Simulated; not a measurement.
# Si3N4: field gradients as cell or settings change, part 2 of 4

More tests of how the quadrupolar parameters of Si3N4 respond to changes of cell, atoms or settings. The cell is an entry of the Crystallography Open Database (COD). Its positions were relaxed in an earlier run. Planned: z stretched by -1 %, ions relaxed; z stretched by +1 %, ions relaxed; z stretched by +2 %, ions relaxed; z stretched by +3 %, ions relaxed.

DFT, PBE, plane-wave PAW, default files, scalar-relativistic, frozen cores. The steps go on from the part before.

## 3. Z stretched by +1 %, ions relaxed

The input, input.yaml:

```yaml
crystal:
  lattice:
    - [-3.23735, 3.23735, 3.2697235]
    - [3.23735, -3.23735, 3.2697235]
    - [3.23735, 3.23735, -3.2697235]
  atoms:
    - { symbol: Si, position: [0.25, 0.125, 0.875] }
    - { symbol: Si, position: [0.875, 0.25, 0.125] }
    - { symbol: Si, position: [0.75, 0.375, 0.625] }
    - { symbol: Si, position: [0.625, 0.75, 0.375] }
    - { symbol: Si, position: [0.125, 0.875, 0.25] }
    - { symbol: Si, position: [0.375, 0.625, 0.75] }
    - { symbol: "N", position: [0.5628, 0.5628, 0.5628] }
    - { symbol: "N", position: [0.4372, 0.5, 0.0] }
    - { symbol: "N", position: [0.5, 0.0, 0.9372] }
    - { symbol: "N", position: [0.0, 0.4372, 0.5] }
    - { symbol: "N", position: [0.9372, 0.5, 0.0] }
    - { symbol: "N", position: [0.0628, 0.0628, 0.0628] }
    - { symbol: "N", position: [0.0, 0.9372, 0.5] }
    - { symbol: "N", position: [0.5, 0.0, 0.4372] }
kpoints:
  mp_grid: { grid: [6, 6, 6] }
scf:
  occupations: { method: fermi_dirac, width: 0.02 }
hamiltonian:
  xc: pbe
  pseudopotentials: { kind: paw, frozen_core: stored }
output:
  forces: true
  stress: true
  populations: true
  efg: { quadrupole_moments_barn: { "N": 0.02044 } }
  write_density: true
  write_potential: true
  elf: true
  volumetric_format: npy
relax:
  f_tol: 0.02
  max_steps: 60
```

Launch:

```
$ dft run input.yaml --threads 4 --pin off --max-ram 8192MiB --backend cpu --events-out ev --progress --plain --runs-dir out
```

What it wrote:

```text
Warning: output.stress: scf.convergence.dr2_threshold = 1e-7 eV (the SCF's general default) is looser than the 1.4e-9 eV advised for a printed stress (1e-10 eV for each atom of the cell: 14). What an SCF threshold leaves in a stress goes as its square root, and in the free energy as the threshold itself, and one threshold admits the most on a small cell: of the crystals measured, under no hybrid functional and no lock of the moments, on runs that ended without the residual-converged pass, on stresses that held no estimate of that error, the worst erred by over 100 MPa in a component at 1e-7 eV an atom and by under 5 at 1e-10. Every solve of this run answers to scf.convergence.dr2_threshold, and the tensor of one is reported: a single SCF on the reported geometry and on this run's grids (its basis.xc_grid and basis.ecutrho_ratio typed), with scf.convergence.dr2_threshold at 1.4e-9 eV or tighter, prints it and tightens no other solve. Else set scf.convergence.dr2_threshold to 1.4e-9 eV or tighter. The threshold is an SCF's pass mark: one that does not reach it within its budget of iterations ends unconverged, or closes short of it on a stop that the run arms, and scf.convergence.dr2_threshold's page says what that costs each kind of run
Warning: RAYON_NUM_THREADS=4 ignored (pool sized by the plan → 4); use --threads N
Engine: dft, x86_64-unknown-linux-gnu
Pseudopotentials: kind: paw
Pseudopotential: Si, paw, valence charge 4, recommended cutoff 420 eV (normal), Si.paw
Pseudopotential: N, paw, valence charge 5, recommended cutoff 420 eV (normal), N.paw
Functional definition: PBE
  parameter kappa = 0.804
  parameter beta = 0.06672455060314922
  exchange = pbe_x(kappa = kappa, mu = beta*pi^2/3)
  correlation = pbe_c(beta = beta)
Crystal: 14 atoms, lattice volume = 137.072 Å³
Basis set: ecut = 420 eV, 2683 PW (Γ), exchange–correlation on 80×80×80 points (8 copies of the dense FFT grid, shifted against one another)
Bands: 46, of which v1, the nominal top of the filled ones, is band 32 counted from 1 (31 counted from 0)
Symmetry: 8 space group operations
Space group: I-42d (ITA 122), of the structure as read, at distance tolerance 5.2e-5 Å
k-points: 30 of 216 (time reversal used)
Non-local potential: Si, projectors of the file, l = 0: 2, l = 1: 2, l = 2: 2
Non-local potential: N, projectors of the file, l = 0: 2, l = 1: 2, l = 2: 1
PAW form: soft (Blöchl's): semilocal exchange-correlation on the pseudo side does not see the compensation charge
PAW one-centre angular grid: Si, 110 points (default); XC on 64 Gauss nodes
PAW one-centre angular grid: N, 110 points (default); XC on 64 Gauss nodes
Initial density: superposition of atomic densities (neutral atoms: chi_scale 0, normalization atom), corrected by the library's trained network
Initial wavefunctions: pseudopotential atomic-orbital guess
Functional: x = pbe(κ = 0.804, μ = 0.2195149727645171), c = pbe(β = 0.06672455060314922)
SCF iter   1: F=—  HF=-6900.407868 eV  |F-HF|=—  |Δ(HF+E_count)|=         —  Δρ=2.40e-3  dr2=3.91e-3  ethr=1.77e-3  ⟨swp⟩=6.3  Hψ=6503  notcnv=0  defer=61
preconditioner: auto → Resta (q_TF=auto, 2.403 Å⁻¹)  ε∞=4.3  [insulator: Δε(μ)=4.010 eV  Ē_g=14.004 eV  σ=0.020 eV  W_gap=1.00  n_scr=42 (ndim 8)  ℏωp=25.4 eV  f_vac=0.000  D(μ)=0.00/eV (n_scr^D=0)  ε∞_Penn≈4.3]
SCF iter   2: F=—  HF=-6900.410179 eV  |F-HF|=—  |Δ(HF+E_count)|=   2.31e-3  Δρ=1.31e-3  dr2=9.00e-4  ethr=6.12e-6  ⟨swp⟩=2.0  Hψ=2495  notcnv=0  defer=209
SCF iter   3: F=—  HF=-6900.410680 eV  |F-HF|=—  |Δ(HF+E_count)|=   5.01e-4  Δρ=2.58e-4  dr2=4.47e-5  ethr=1.41e-6  ⟨swp⟩=2.3  Hψ=2121  notcnv=0  defer=209
iter 4 did not close the SCF: its close was put off for the readings that it lacked (scf_convergence_deferred on its scf_iter line)
SCF iter   4: F=-6900.410710 eV  HF=-6900.410709 eV  |F-HF|=8.89e-7  |Δ(HF+E_count)|=   2.87e-5  Δρ=5.29e-5  dr2=1.50e-6  ethr=6.99e-8  ⟨swp⟩=2.0  Hψ=2058  notcnv=0  defer=209
iter 5 did not close the SCF: its close was put off for the readings that it lacked (scf_convergence_deferred on its scf_iter line)
SCF iter   5: F=-6900.410710 eV  HF=-6900.410710 eV  |F-HF|=7.46e-8  |Δ(HF+E_count)|=   1.05e-6  Δρ=1.27e-5  dr2=1.42e-7  ethr=2.35e-9  ⟨swp⟩=2.1  Hψ=2072  notcnv=0  defer=209
SCF iter   6: F=-6900.410710 eV  HF=-6900.410710 eV  |F-HF|=4.23e-9  |Δ(HF+E_count)|=   2.17e-8  Δρ=2.29e-6  dr2=4.11e-9  ethr=2.22e-10  ⟨swp⟩=6.0  Hψ=7967  notcnv=0
SCF 1 converged in 6 iterations: F = -6900.410710 eV  dr2 = 4.11e-9
relax step   1: F+E_penalty+E_count = -6900.41070993 eV  Δ(F+E_penalty+E_count) = +0.000e0 eV  max|allowed force component| = 1.588e-1 eV/Å  Δτ_max = 0.0000 Å  (6 SCF iters, dr2 threshold 1.00e-5 eV, accepted)
Initial density: handed on by an earlier stage of this run
Initial wavefunctions: those handed on with the density
iter 1 solved again at ethr=2.82e-7 eV; its pass at ethr=3.10e-3 eV (dr2=1.80e-4 eV) is discarded
SCF iter   1: F=—  HF=-6900.412161 eV  |F-HF|=—  |Δ(HF+E_count)|=         —  Δρ=3.53e-4  dr2=1.96e-4  ethr=2.82e-7  ⟨swp⟩=1.0  Hψ=3496  notcnv=0  defer=216
preconditioner: auto → Resta (q_TF=auto, 2.403 Å⁻¹)  ε∞=4.3  [insulator: Δε(μ)=4.031 eV  Ē_g=14.012 eV  σ=0.020 eV  W_gap=1.00  n_scr=42 (ndim 8)  ℏωp=25.4 eV  f_vac=0.000  D(μ)=0.00/eV (n_scr^D=0)  ε∞_Penn≈4.3]
SCF iter   2: F=—  HF=-6900.412161 eV  |F-HF|=—  |Δ(HF+E_count)|=   2.88e-7  Δρ=1.70e-4  dr2=4.37e-5  ethr=2.82e-7  ⟨swp⟩=2.0  Hψ=1916  notcnv=0  defer=216
SCF iter   3: F=-6900.412144 eV  HF=-6900.412144 eV  |F-HF|=4.16e-8  |Δ(HF+E_count)|=   1.68e-5  Δρ=1.95e-5  dr2=3.07e-7  ethr=2.46e-9  ⟨swp⟩=7.8  Hψ=9267  notcnv=0
SCF 2 converged in 3 iterations: F = -6900.412144 eV  dr2 = 3.07e-7
relax step   2: F+E_penalty+E_count = -6900.41214402 eV  Δ(F+E_penalty+E_count) = -1.434e-3 eV  max|allowed force component| = 1.195e-1 eV/Å  Δτ_max = 0.0013 Å  (3 SCF iters, dr2 threshold 1.58e-6 eV, accepted)
SCF iter   1: F=—  HF=-6900.413665 eV  |F-HF|=—  |Δ(HF+E_count)|=         —  Δρ=7.29e-4  dr2=6.23e-4  ethr=2.22e-5  ⟨swp⟩=3.0  Hψ=3496  notcnv=0  defer=216
preconditioner: auto → Resta (q_TF=auto, 2.403 Å⁻¹)  ε∞=4.3  [insulator: Δε(μ)=4.020 eV  Ē_g=14.012 eV  σ=0.020 eV  W_gap=1.00  n_scr=42 (ndim 8)  ℏωp=25.4 eV  f_vac=0.000  D(μ)=0.00/eV (n_scr^D=0)  ε∞_Penn≈4.3]
SCF iter   2: F=—  HF=-6900.413534 eV  |F-HF|=—  |Δ(HF+E_count)|=   1.31e-4  Δρ=3.42e-4  dr2=1.30e-4  ethr=9.73e-7  ⟨swp⟩=2.0  Hψ=2510  notcnv=0  defer=216
SCF iter   3: F=—  HF=-6900.413490 eV  |F-HF|=—  |Δ(HF+E_count)|=   4.38e-5  Δρ=4.25e-5  dr2=1.62e-6  ethr=2.04e-7  ⟨swp⟩=2.0  Hψ=1917  notcnv=0  defer=216
SCF iter   4: F=-6900.413490 eV  HF=-6900.413490 eV  |F-HF|=8.15e-9  |Δ(HF+E_count)|=   2.79e-7  Δρ=6.12e-6  dr2=7.88e-8  ethr=1.40e-9  ⟨swp⟩=8.0  Hψ=8181  notcnv=0
SCF 3 converged in 4 iterations: F = -6900.413490 eV  dr2 = 7.88e-8
relax step   3: F+E_penalty+E_count = -6900.41349026 eV  Δ(F+E_penalty+E_count) = -1.346e-3 eV  max|allowed force component| = 2.572e-2 eV/Å  Δτ_max = 0.0049 Å  (4 SCF iters, dr2 threshold 8.93e-7 eV, accepted)
SCF iter   1: F=—  HF=-6900.413533 eV  |F-HF|=—  |Δ(HF+E_count)|=         —  Δρ=1.94e-4  dr2=3.12e-5  ethr=1.82e-6  ⟨swp⟩=2.2  Hψ=3009  notcnv=0  defer=216
preconditioner: auto → Resta (q_TF=auto, 2.403 Å⁻¹)  ε∞=4.3  [insulator: Δε(μ)=4.027 eV  Ē_g=14.012 eV  σ=0.020 eV  W_gap=1.00  n_scr=42 (ndim 8)  ℏωp=25.4 eV  f_vac=0.000  D(μ)=0.00/eV (n_scr^D=0)  ε∞_Penn≈4.3]
SCF iter   2: F=—  HF=-6900.413590 eV  |F-HF|=—  |Δ(HF+E_count)|=   5.63e-5  Δρ=1.09e-4  dr2=9.97e-6  ethr=4.88e-8  ⟨swp⟩=1.0  Hψ=1620  notcnv=0  defer=216
SCF iter   3: F=-6900.413588 eV  HF=-6900.413588 eV  |F-HF|=1.14e-8  |Δ(HF+E_count)|=   1.12e-6  Δρ=9.44e-6  dr2=6.45e-8  ethr=1.56e-10  ⟨swp⟩=7.1  Hψ=8986  notcnv=0
SCF 4 converged in 3 iterations: F = -6900.413588 eV  dr2 = 6.45e-8
relax step   4: F+E_penalty+E_count = -6900.41358847 eV  Δ(F+E_penalty+E_count) = -9.822e-5 eV  max|allowed force component| = 1.656e-3 eV/Å  Δτ_max = 0.0019 Å  (3 SCF iters, accepted)
NSCF: frozen V_eff on 30 k-points
the band table was solved once a step of the walk had ended and its energy, with any forces and stress, was formed, with the checks that follow a solve (7540 applications of the Hamiltonian). They found nothing against the state; the energy, forces and stress were not computed again (output.eigenvalues in the input reference)
SCF converged after 3 iterations
Free energy (F): -6900.413588 eV
Harris-Foulkes:  -6900.413588 eV  (|F-HF|=1.14e-8)
Internal energy: -6900.413588 eV  (E = F + TS)
E sigma→0 (E₀):  -6900.413588 eV
Fermi energy:    11.240851 eV
--- Per-component energies (eV) ---
  E_band       = 132.701929
  E_kinetic    = 1345.219670
  E_local      = -1760.764496  (includes V_loc(G=0)·N_el)
  E_nonlocal   = 507.345864
  E_hartree    = 561.927844
  E_xc         = -825.294783
  E_vxc        = -910.111975  (∫ρ·V_xc dr)
  E_paw        = -4099.280654  (= ΣΔE_a)
  E_vpaw       = -172.840136  (= ΣTr[D̂ρ^β])
  E_aug_tail   = 0.000834  (compensation charges beyond the density's cutoff)
  E_ewald      = -2629.567869
  E_smearing   = -0.000000  (= −TS)
  E_closure    = -0.000000  (closes the sum)
  Σ components = -6900.413588   (vs F -6900.413588, Δ=0.00e0)
--- Forces (eV/Å), atoms counted from 1 ---
  atom   1  Si     0.00047242    -0.00000000     0.00000000
  atom   2  Si     0.00000000    -0.00047242    -0.00000000
  atom   3  Si    -0.00047242    -0.00000000     0.00000000
  atom   4  Si     0.00000000     0.00047242     0.00000000
  atom   5  Si    -0.00000000    -0.00000000    -0.00000000
  atom   6  Si    -0.00000000     0.00000000    -0.00000000
  atom   7  N     -0.00165587     0.00047537     0.00130511
  atom   8  N      0.00047537     0.00165587    -0.00130511
  atom   9  N      0.00165587    -0.00047537     0.00130511
  atom  10  N     -0.00047537    -0.00165587    -0.00130511
  atom  11  N     -0.00165587    -0.00047537    -0.00130511
  atom  12  N      0.00047537    -0.00165587     0.00130511
  atom  13  N      0.00165587     0.00047537    -0.00130511
  atom  14  N     -0.00047537     0.00165587     0.00130511
  max |Σ_I F_I| component: 1.02e-16 eV/Å
--- Stress (GPa, compression-positive) ---
       -0.088852       0.000000       0.000000
        0.000000      -0.088852       0.000000
        0.000000       0.000000      -1.876378
  P = ⅓ Tr σ = -0.6847 GPa (-6.847 kbar)
--- PAW observables at the nuclei: V_zz in 10²¹ V/m², potentials from the cell's mean, atoms counted from 1 ---
  atom   1  Si V_zz =    +0.011598   η = 0.4969   by run symmetry: allowed
            electrostatic potential = -1360.688017 V   contact ρ = none
  atom   2  Si V_zz =    +0.011598   η = 0.4969   by run symmetry: allowed
            electrostatic potential = -1360.688017 V   contact ρ = none
  atom   3  Si V_zz =    +0.011598   η = 0.4969   by run symmetry: allowed
            electrostatic potential = -1360.688017 V   contact ρ = none
  atom   4  Si V_zz =    +0.011598   η = 0.4969   by run symmetry: allowed
            electrostatic potential = -1360.688017 V   contact ρ = none
  atom   5  Si V_zz =    -0.236620   η = 0.0000   by run symmetry: allowed
            electrostatic potential = -1360.670613 V   contact ρ = none
  atom   6  Si V_zz =    -0.236620   η = 0.0000   by run symmetry: allowed
            electrostatic potential = -1360.670613 V   contact ρ = none
  atom   7  N  V_zz =    -6.067969   η = 0.0257   by run symmetry: allowed   C_q = -2.9990 MHz
            electrostatic potential = -517.089341 V   contact ρ = none
  atom   8  N  V_zz =    -6.067969   η = 0.0257   by run symmetry: allowed   C_q = -2.9990 MHz
            electrostatic potential = -517.089341 V   contact ρ = none
  atom   9  N  V_zz =    -6.067969   η = 0.0257   by run symmetry: allowed   C_q = -2.9990 MHz
            electrostatic potential = -517.089341 V   contact ρ = none
  atom  10  N  V_zz =    -6.067969   η = 0.0257   by run symmetry: allowed   C_q = -2.9990 MHz
            electrostatic potential = -517.089341 V   contact ρ = none
  atom  11  N  V_zz =    -6.067969   η = 0.0257   by run symmetry: allowed   C_q = -2.9990 MHz
            electrostatic potential = -517.089341 V   contact ρ = none
  atom  12  N  V_zz =    -6.067969   η = 0.0257   by run symmetry: allowed   C_q = -2.9990 MHz
            electrostatic potential = -517.089341 V   contact ρ = none
  atom  13  N  V_zz =    -6.067969   η = 0.0257   by run symmetry: allowed   C_q = -2.9990 MHz
            electrostatic potential = -517.089341 V   contact ρ = none
  atom  14  N  V_zz =    -6.067969   η = 0.0257   by run symmetry: allowed   C_q = -2.9990 MHz
            electrostatic potential = -517.089341 V   contact ρ = none
--- Band table (eV; the first three rows and the last of 30) ---
  k-point 0: bands = ["-8.8961", "-6.0678", "-6.0563", "-6.0563", "-5.5559", "-5.5383", "-5.5383", "-4.8982", "-0.5490", "-0.5096", "0.5835", "0.5841", "0.5841", "3.5397", "3.6340", "3.6340", "4.0271", "5.1586", "5.1975", "5.2342", "5.2342", "5.2401", "6.2918", "6.3326", "6.3326", "7.2916", "7.2916", "7.3113", "9.0360", "9.0525", "9.0525", "9.1442", "13.7407", "13.8025", "13.8025", "13.8033", "13.8265", "13.8637", "15.0542", "15.0542", "15.0693", "16.8549", "16.9428", "16.9428", "17.6977", "17.8056"]
  k-point 1: bands = ["-8.7605", "-6.2942", "-6.1519", "-6.1283", "-5.6184", "-5.5546", "-5.4795", "-4.8886", "-0.3373", "-0.2273", "0.7164", "0.7803", "0.8707", "3.2480", "3.4836", "3.6224", "4.3799", "4.8479", "4.9106", "5.0887", "5.2002", "5.4030", "5.9320", "6.1561", "6.2748", "7.2336", "7.2927", "7.3312", "8.6871", "8.8810", "9.0841", "9.0917", "13.3198", "13.4836", "14.0072", "14.2053", "14.3110", "14.6368", "15.4543", "15.5538", "15.5731", "16.9417", "17.0073", "17.1024", "17.9544", "18.0423"]
  k-point 2: bands = ["-8.3639", "-6.9809", "-6.2711", "-6.2523", "-5.6505", "-5.5944", "-5.3031", "-4.9387", "0.1931", "0.2460", "1.0234", "1.1309", "1.7612", "2.7742", "3.4825", "3.6510", "3.9836", "4.3717", "4.6442", "4.7035", "4.9475", "5.4590", "5.6045", "5.9809", "6.1984", "7.0552", "7.0897", "7.5518", "7.8841", "8.4109", "9.1533", "9.1540", "13.6562", "13.7270", "14.4997", "14.9502", "15.0610", "15.2997", "15.9557", "16.2263", "16.4914", "16.8731", "17.3651", "17.4735", "17.8866", "18.3538"]
  k-point 29: bands = ["-6.7572", "-6.7572", "-6.7184", "-6.7184", "-6.7182", "-6.7182", "-5.0193", "-5.0193", "2.0531", "2.0531", "2.0809", "2.0809", "2.0857", "2.0857", "3.7119", "3.7119", "3.7657", "3.7657", "3.7662", "3.7662", "4.8281", "4.8281", "4.9054", "4.9054", "7.2904", "7.2904", "7.3259", "7.3259", "7.3507", "7.3507", "8.0236", "8.0236", "14.5640", "14.5640", "14.5867", "14.5867", "14.6148", "14.6148", "17.5766", "17.5766", "17.6677", "17.6677", "17.6811", "17.6811", "18.5446", "18.5446"]
--- Relaxed structure (4 steps of the walk, 4 accepted, 0 SCFs on fresh bases) ---
  F+E_penalty+E_count = -6900.41358847 eV   max|allowed force component| = 1.656e-3 eV/Å
  atoms:
    - { symbol: Si, position: [0.25, 0.12553326023820158, 0.8755332602382015] }
    - { symbol: Si, position: [0.8744667397617985, 0.2499999999999999, 0.1244667397617985] }
    - { symbol: Si, position: [0.75, 0.3744667397617985, 0.6244667397617985] }
    - { symbol: Si, position: [0.6255332602382015, 0.7500000000000002, 0.37553326023820155] }
    - { symbol: Si, position: [0.125, 0.875, 0.24999999999999994] }
    - { symbol: Si, position: [0.37500000000000006, 0.625, 0.75] }
    - { symbol: N, position: [0.5627997740934348, 0.5632582786115412, 0.5625597771592425] }
    - { symbol: N, position: [0.4367417213884588, 0.4993014985477013, -0.0004585045181063098] }
    - { symbol: N, position: [0.5006985014522987, 0.00023999693419238244, 0.9374402228407576] }
    - { symbol: N, position: [-0.00023999693419236162, 0.4372002259065651, 0.5004585045181064] }
    - { symbol: N, position: [0.9372002259065652, 0.4997600030658076, 0.0004585045181063063] }
    - { symbol: N, position: [0.06325827861154118, 0.06279977409343487, 0.0625597771592425] }
    - { symbol: N, position: [-0.0006985014522986888, 0.936741721388459, 0.49954149548189375] }
    - { symbol: N, position: [0.5002399969341924, 0.0006985014522986714, 0.4374402228407575] }
--- Löwdin populations: 14 sites ---
  site symbol       q [e]
     0     Si      2.5937
     1     Si      2.5937
     2     Si      2.5937
     3     Si      2.5937
     4     Si      2.5948
     5     Si      2.5948
     6      N      5.9450
     7      N      5.9450
     8      N      5.9450
     9      N      5.9450
    10      N      5.9450
    11      N      5.9450
    12      N      5.9450
    13      N      5.9450
  spilling = 0.013680 (of n_electrons = 64.000000)
```

Wall time 13 s (4 threads of Intel Xeon Platinum 8488C (Sapphire Rapids), shared host); peak memory 0.6 GiB.

Step by step:

| step | energy change (eV) | largest force component (eV/Å) |
| --- | --- | --- |
| 1 | 0.0000 | 0.159 |
| 2 | -0.0014 | 0.120 |
| 3 | -0.0028 | 0.026 |
| 4 | -0.0029 | 0.002 |

Largest displacement: 0.003 Å (atom 1 and its like, Si); mean 0.003 Å.

At the end: gap on the mesh 4.03 eV, largest force 0.002 eV/Å, pressure -0.7 GPa.

Against step 2 (V_zz in 10²¹ V/m²):

| site | atoms | V_zz, step 2 | V_zz, step 3 | η, step 2 | η, step 3 |
| --- | --- | --- | --- | --- | --- |
| Si1 | 1, 2, 3, … | -0.094 | 0.012 | 0.25 | 0.50 |
| Si5 | 5, 6 | 0.16 | -0.24 | 0.00 | 0.00 |
| N | 7, 8, 9, … | -5.90 | -6.07 | 0.03 | 0.03 |

The sizes of the gradients above 0.15 moved by 50 % at Si5 (0.16 to -0.24), with a change of sign at Si5. With rigid cores the core electrons don't respond to the crystal's field.

(Part 2 of 4 ends here.)
